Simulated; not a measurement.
# HfO2: further runs on the relaxed cell, part 2 of 3

This session takes HfO2 and sets out to see whether it has a gap, which orbitals make up the states near it and how charge is shared, get the carriers' masses, compare with the cell as listed and compute the optical spectrum.

DFT PBE, scalar-relativistic, plane waves, PAW. The steps go on from the part before.

## 4. Levels beside the edges

File input.yaml:

```yaml
crystal:
  lattice:
    - [5.1608408584, 0.0, -0.0153390581]
    - [0.0, 5.2121898925, 0.0]
    - [-0.8814769858, 0.0, 5.2787237314]
  atoms:
    - { symbol: Hf, position: [0.2757243767, 0.0428613276, 0.2084023821] }
    - { symbol: Hf, position: [0.7242756233, 0.5428613276, 0.2915976179] }
    - { symbol: Hf, position: [0.7242756233, 0.9571386724, 0.7915976179] }
    - { symbol: Hf, position: [0.2757243767, 0.4571386724, 0.7084023821] }
    - { symbol: O, position: [0.4491331766, 0.757223564, 0.4767005038] }
    - { symbol: O, position: [0.5508668234, 0.257223564, 0.0232994962] }
    - { symbol: O, position: [0.5508668234, 0.242776436, 0.5232994962] }
    - { symbol: O, position: [0.4491331766, 0.742776436, 0.9767005038] }
    - { symbol: O, position: [0.0672019327, 0.3287421766, 0.3483696689] }
    - { symbol: O, position: [0.9327980673, 0.8287421766, 0.1516303311] }
    - { symbol: O, position: [0.9327980673, 0.6712578234, 0.6516303311] }
    - { symbol: O, position: [0.0672019327, 0.1712578234, 0.8483696689] }
basis:
  ecutwfc: 420
kpoints:
  mp_grid: { grid: [6, 6, 6] }
hamiltonian:
  xc: pbe
scf:
  occupations: { method: gaussian, width: 0.02 }
output:
  forces: false
  stress: false
  eigenvalues: true
  eigenstates:
    kpoints:
      - [0.0, 0.0, 0.0]
      - [0.016427467, 0.0, -0.002805828]
      - [-0.016427467, 0.0, 0.002805828]
      - [0.0, 0.016590916, 0.0]
      - [0.0, -0.016590916, 0.0]
      - [-4.8826e-05, 0.0, 0.0168027]
      - [4.8826e-05, 0.0, -0.0168027]
      - [0.011615973, 0.011731549, -0.00198402]
      - [-0.011615973, -0.011731549, 0.00198402]
      - [0.011581448, 0.0, 0.009897282]
      - [-0.011581448, 0.0, -0.009897282]
      - [-3.4525e-05, 0.011731549, 0.011881303]
      - [3.4525e-05, -0.011731549, -0.011881303]
      - [0.009456213, 0.00957877, 0.008081097]
      - [-0.009456213, -0.00957877, -0.008081097]
      - [0.5, 0.0, 0.0]
      - [0.516427467, 0.0, -0.002805828]
      - [0.483572533, 0.0, 0.002805828]
      - [0.5, 0.016590916, 0.0]
      - [0.5, -0.016590916, 0.0]
      - [0.499951174, 0.0, 0.0168027]
      - [0.500048826, 0.0, -0.0168027]
      - [0.511615973, 0.011731549, -0.00198402]
      - [0.488384027, -0.011731549, 0.00198402]
      - [0.511581448, 0.0, 0.009897282]
      - [0.488418552, 0.0, -0.009897282]
      - [0.499965475, 0.011731549, 0.011881303]
      - [0.500034525, -0.011731549, -0.011881303]
      - [0.509456213, 0.00957877, 0.008081097]
      - [0.490543787, -0.00957877, -0.008081097]
    e_range: [-5.540626, 5.540626]
checkpoint:
  read: start.run
  write: ck
  compress: false
  write_wavefunctions: false
  write_every: 100000
```

Command:

```
$ dft run input.yaml --threads 2 --pin off --max-ram 5120MiB --backend cpu --events-out ev --progress --plain --runs-dir out
```

Log:

```text
[... 30 lines left out ...]
SCF 1 converged in 3 iterations: F = -67446.720268 eV  dr2 = 5.84e-9
NSCF: frozen V_eff on 30 k-points
SCF converged after 3 iterations
Free energy (F): -67446.720268 eV
Harris-Foulkes:  -67446.720268 eV  (|F-HF|=6.33e-9)
Internal energy: -67446.720268 eV  (E = F + TS)
E sigma→0 (E₀):  -67446.720268 eV
Fermi energy:    15.713120 eV
--- Per-component energies (eV) ---
  E_band       = -65.949939
  E_kinetic    = 3083.563772
  E_local      = -24890.791644  (includes V_loc(G=0)·N_el)
  E_nonlocal   = -4588.411060
  E_hartree    = 11365.731775
  E_xc         = -1789.854458
  E_vxc        = -1817.420486  (∫ρ·V_xc dr)
  E_paw        = -28972.821437  (= ΣΔE_a)
  E_vpaw       = 5415.635088  (= ΣTr[D̂ρ^β])
  E_aug_tail   = 0.019861  (compensation charges beyond the density's cutoff)
  E_ewald      = -21654.157077
  E_smearing   = -0.000000  (= −TS)
  E_closure    = 0.000000  (closes the sum)
  Σ components = -67446.720268   (vs F -67446.720268, Δ=0.00e0)
--- Band table (eV; the first three rows and the last of 80) ---
  k-point 0: bands = ["-46.7719", "-46.7541", "-46.7517", "-46.7510", "-15.8119", "-15.7864", "-15.7597", "-15.5950", "-15.5279", "-15.4953", "-15.4716", "-15.4372", "-15.4095", "-15.4094", "-15.3585", "-15.3077", "-4.2915", "-2.9987", "-2.8827", "-2.8302", "-2.4082", "-2.3968", "-2.2958", "-2.2057", "3.3363", "3.3451", "3.3480", "3.3484", "3.3553", "3.3561", "3.3617", "3.3650", "3.3662", "3.3674", "3.3697", "3.3716", "3.3736", "3.3739", "3.3757", "3.3799", "3.3859", "3.3863", "3.3877", "3.3903", "3.3942", "3.3995", "3.4032", "3.4112", "3.4192", "3.4312", "3.4432", "3.4777", "8.3171", "8.4218", "8.9325", "9.1455", "9.2404", "9.5715", "10.3319", "10.6393", "10.8091", "10.9813", "11.0041", "11.1335", "11.6664", "11.8264", "11.8444", "11.9016", "12.0796", "12.5722", "12.5785", "12.6933", "13.1400", "13.1935", "13.4852", "13.6928", "18.2206", "18.6859", "18.7940", "19.1438", "19.3192", "19.4473", "19.6390", "19.8512", "20.0880", "20.2412", "20.7009", "20.8957", "21.1230", "21.5240", "21.8356", "22.3204"]
  k-point 1: bands = ["-46.7706", "-46.7551", "-46.7517", "-46.7513", "-15.7956", "-15.7609", "-15.7489", "-15.6120", "-15.5451", "-15.4867", "-15.4679", "-15.4534", "-15.4101", "-15.4015", "-15.3624", "-15.3321", "-4.1901", "-2.9717", "-2.9205", "-2.8253", "-2.4879", "-2.3809", "-2.3338", "-2.2197", "3.3359", "3.3445", "3.3464", "3.3492", "3.3536", "3.3560", "3.3640", "3.3649", "3.3666", "3.3676", "3.3696", "3.3704", "3.3717", "3.3752", "3.3762", "3.3827", "3.3844", "3.3858", "3.3886", "3.3923", "3.3934", "3.3959", "3.4079", "3.4106", "3.4193", "3.4303", "3.4411", "3.4716", "8.4003", "8.5590", "9.1105", "9.1888", "9.3597", "9.6331", "10.2220", "10.5566", "10.6398", "10.8718", "11.1229", "11.2085", "11.5058", "11.6423", "11.9149", "12.0255", "12.0959", "12.3948", "12.4759", "12.8017", "13.0063", "13.1143", "13.3887", "13.5900", "18.2500", "18.6296", "18.6905", "19.2522", "19.4139", "19.4679", "19.9195", "20.0243", "20.0274", "20.3542", "20.5832", "20.9129", "21.3059", "21.5568", "21.7604", "22.3502"]
  k-point 2: bands = ["-46.7673", "-46.7582", "-46.7517", "-46.7516", "-15.7497", "-15.7208", "-15.6957", "-15.6395", "-15.6042", "-15.4997", "-15.4582", "-15.4552", "-15.4185", "-15.3931", "-15.3826", "-15.3722", "-3.9105", "-3.1395", "-2.9029", "-2.8182", "-2.5117", "-2.4154", "-2.3994", "-2.2725", "3.3351", "3.3391", "3.3497", "3.3514", "3.3517", "3.3573", "3.3607", "3.3636", "3.3662", "3.3679", "3.3694", "3.3719", "3.3739", "3.3741", "3.3770", "3.3810", "3.3819", "3.3872", "3.3873", "3.3877", "3.3981", "3.4016", "3.4126", "3.4146", "3.4206", "3.4274", "3.4358", "3.4554", "8.6530", "8.9467", "9.2294", "9.4031", "9.7594", "9.9107", "9.9158", "10.1770", "10.3162", "10.9063", "11.1164", "11.2104", "11.3716", "11.5019", "11.7309", "11.8744", "12.1835", "12.2997", "12.3807", "12.7209", "12.9375", "13.0868", "13.1510", "13.3526", "18.3161", "18.4875", "18.7404", "19.0474", "19.5629", "19.6944", "20.1435", "20.1899", "20.3759", "20.4473", "20.6897", "20.9950", "21.3669", "21.6733", "21.9337", "22.3444"]
  k-point 79: bands = ["-46.7599", "-46.7599", "-46.7545", "-46.7545", "-15.7902", "-15.7902", "-15.7648", "-15.7648", "-15.4724", "-15.4724", "-15.4099", "-15.4099", "-15.4058", "-15.4058", "-15.3495", "-15.3495", "-3.4410", "-3.4410", "-3.1370", "-3.1370", "-2.3221", "-2.3221", "-2.2904", "-2.2904", "3.3446", "3.3446", "3.3490", "3.3490", "3.3576", "3.3576", "3.3576", "3.3576", "3.3727", "3.3727", "3.3730", "3.3730", "3.3753", "3.3753", "3.3815", "3.3815", "3.3834", "3.3834", "3.3836", "3.3836", "3.3934", "3.3934", "3.4071", "3.4071", "3.4229", "3.4229", "3.4379", "3.4379", "9.2953", "9.2953", "9.5131", "9.5131", "9.8408", "9.8408", "10.1606", "10.1606", "10.9151", "10.9151", "10.9806", "10.9806", "11.3870", "11.3870", "11.4320", "11.4320", "12.1184", "12.1184", "12.5071", "12.5071", "12.6611", "12.6611", "12.9581", "12.9581", "18.1785", "18.1785", "18.8683", "18.8683", "19.3192", "19.3192", "19.6931", "19.6931", "20.4878", "20.4878", "20.5932", "20.5932", "21.7963", "21.7963", "22.5748", "22.5748"]
```

Run time: 33 s. Hardware: 2 threads of Arm Neoverse V2, shared host; peak memory 0.92 GiB.

The search puts the valence top at k = (0.000, 0.000, 0.000) and the conduction bottom at (0.500, 0.000, 0.000), 4.04 eV apart.

Curvature masses (electron masses; step 0.02 1/Å; n/a where the band is flat or the point is no extremum):

```
 carrier  band     x     y     z  [110]  [101]  [011]  [111]
    hole    76  6.16  2.18  1.62   3.23   2.80   1.90   2.45
electron    77  1.28  1.10  2.82   1.18   1.19   1.58   1.16
```

Spin-orbit coupling is left out. 

## 5. Back to the database's cell

File input.yaml:

```yaml
crystal:
  lattice:
    - [5.118, 0.0, 0.0]
    - [0.0, 5.1857, 0.0]
    - [-0.8586630598, 0.0, 5.2138671406]
  atoms:
    - { symbol: Hf, position: [0.2755, 0.0397, 0.208] }
    - { symbol: Hf, position: [0.7245, 0.5397, 0.292] }
    - { symbol: Hf, position: [0.7245, 0.9603, 0.792] }
    - { symbol: Hf, position: [0.2755, 0.4603, 0.708] }
    - { symbol: O, position: [0.4487, 0.7581, 0.4801] }
    - { symbol: O, position: [0.5513, 0.2581, 0.0199] }
    - { symbol: O, position: [0.5513, 0.2419, 0.5199] }
    - { symbol: O, position: [0.4487, 0.7419, 0.9801] }
    - { symbol: O, position: [0.0742, 0.3316, 0.3467] }
    - { symbol: O, position: [0.9258, 0.8316, 0.1533] }
    - { symbol: O, position: [0.9258, 0.6684, 0.6533] }
    - { symbol: O, position: [0.0742, 0.1684, 0.8467] }
basis:
  ecutwfc: 420
kpoints:
  mp_grid: { grid: [6, 6, 6] }
hamiltonian:
  xc: pbe
scf:
  occupations: { method: gaussian, width: 0.02 }
output:
  forces: true
  stress: true
  eigenvalues: true
  populations: true
```

Command:

```
$ dft run input.yaml --threads 2 --pin off --max-ram 5120MiB --backend cpu --events-out ev --progress --plain --runs-dir out
```

Log, cut to the lines that bear on the results:

```text
[...]
SCF converged after 7 iterations
Free energy (F): -67446.631060 eV
[...]
E sigma→0 (E₀):  -67446.631060 eV
Fermi energy:    16.198162 eV
[...]
--- Forces (eV/Å), atoms counted from 1 ---
  atom   1  Hf     0.20593417    -0.00582572     0.09215647
  atom   2  Hf    -0.20593417    -0.00582572    -0.09215647
  atom   3  Hf    -0.20593417     0.00582572    -0.09215647
[...]
  P = ⅓ Tr σ = 5.8656 GPa (58.656 kbar)
--- Band table (eV; the first three rows and the last of 80) ---
[...]
--- Löwdin populations: 12 sites ---
  site symbol       q [e]
     0     Hf     24.5767
     1     Hf     24.5767
     2     Hf     24.5767
     3     Hf     24.5767
     4      O      6.6858
     5      O      6.6858
     6      O      6.6858
     7      O      6.6858
     8      O      6.6438
     9      O      6.6438
    10      O      6.6438
    11      O      6.6438
  spilling = 0.002467 (of n_electrons = 152.000000)
```

Run time: 36 s. Hardware: 2 threads of Arm Neoverse V2, shared host; peak memory 0.91 GiB.

Site by site:

```
atom  Löwdin electrons
 Hf1             24.58
 Hf2             24.58
 Hf3             24.58
 Hf4             24.58
  O5              6.69
  O6              6.69
  O7              6.69
  O8              6.69
  O9              6.64
 O10              6.64
 O11              6.64
 O12              6.64
```

The Löwdin counts miss 0.38 of the 152 electrons, which the atomic orbitals do not span, so they are no charges.

## 6. The listed cell with its atoms relaxed

Changes to input.yaml since step 5:

```diff
@@ -30,2 +30,5 @@
   eigenvalues: true
-  populations: true
+relax:
+  adjacent_minimum: "off"
+  f_tol: 0.01
+  max_steps: 40
```

Command:

```
$ dft run input.yaml --threads 2 --pin off --max-ram 5120MiB --backend cpu --events-out ev --progress --plain --runs-dir out
```

Log, cut to the lines that bear on the results:

```text
Warning: output.stress: scf.convergence.dr2_threshold = 1e-7 eV (the SCF's general default) is looser than the 1.2e-9 eV advised for a printed stress (1e-10 eV for each atom of the cell: 12). What an SCF threshold leaves in a stress goes as its square root, and in the free energy as the [...]
Warning: RAYON_NUM_THREADS=2 ignored (pool sized by the plan → 2); use --threads N
[...]
Pseudopotentials: kind: paw
Pseudopotential: Hf, paw, valence charge 26, recommended cutoff 420 eV (normal), Hf.paw
Pseudopotential: O, paw, valence charge 6, recommended cutoff 420 eV (normal), O.paw
[...]
    - { symbol: O, position: [0.4465508276776395, 0.7583832550944659, 0.480273098033784] }
    - { symbol: O, position: [0.5534491723223607, 0.2583832550944658, 0.01972690196621602] }
    - { symbol: O, position: [0.5534491723223606, 0.2416167449055343, 0.5197269019662162] }
    - { symbol: O, position: [0.44655082767763954, 0.7416167449055343, 0.9802730980337844] }
    - { symbol: O, position: [0.07264154665200166, 0.3392516615084743, 0.3389465424351349] }
    - { symbol: O, position: [0.9273584533479986, 0.8392516615084745, 0.16105345756486514] }
    - { symbol: O, position: [0.9273584533479986, 0.6607483384915259, 0.6610534575648653] }
    - { symbol: O, position: [0.07264154665200168, 0.16074833849152584, 0.8389465424351349] }
```

It took 2.8 min on 2 threads of Arm Neoverse V2, shared host; peak memory 0.95 GiB.

The steps of the relaxation:

```
step  energy from step 1 (eV/cell)  largest force component (eV/Å)
   1                        0.0000                          0.4151
   2                       -0.0130                          0.2135
   3                       -0.0303                          0.0587
   4                       -0.0340                          0.0790
   5                       -0.0344                          0.0213
   6                       -0.0345                          0.0006
```

Step 1 is the start.

(Continued in part 3 of 3.)
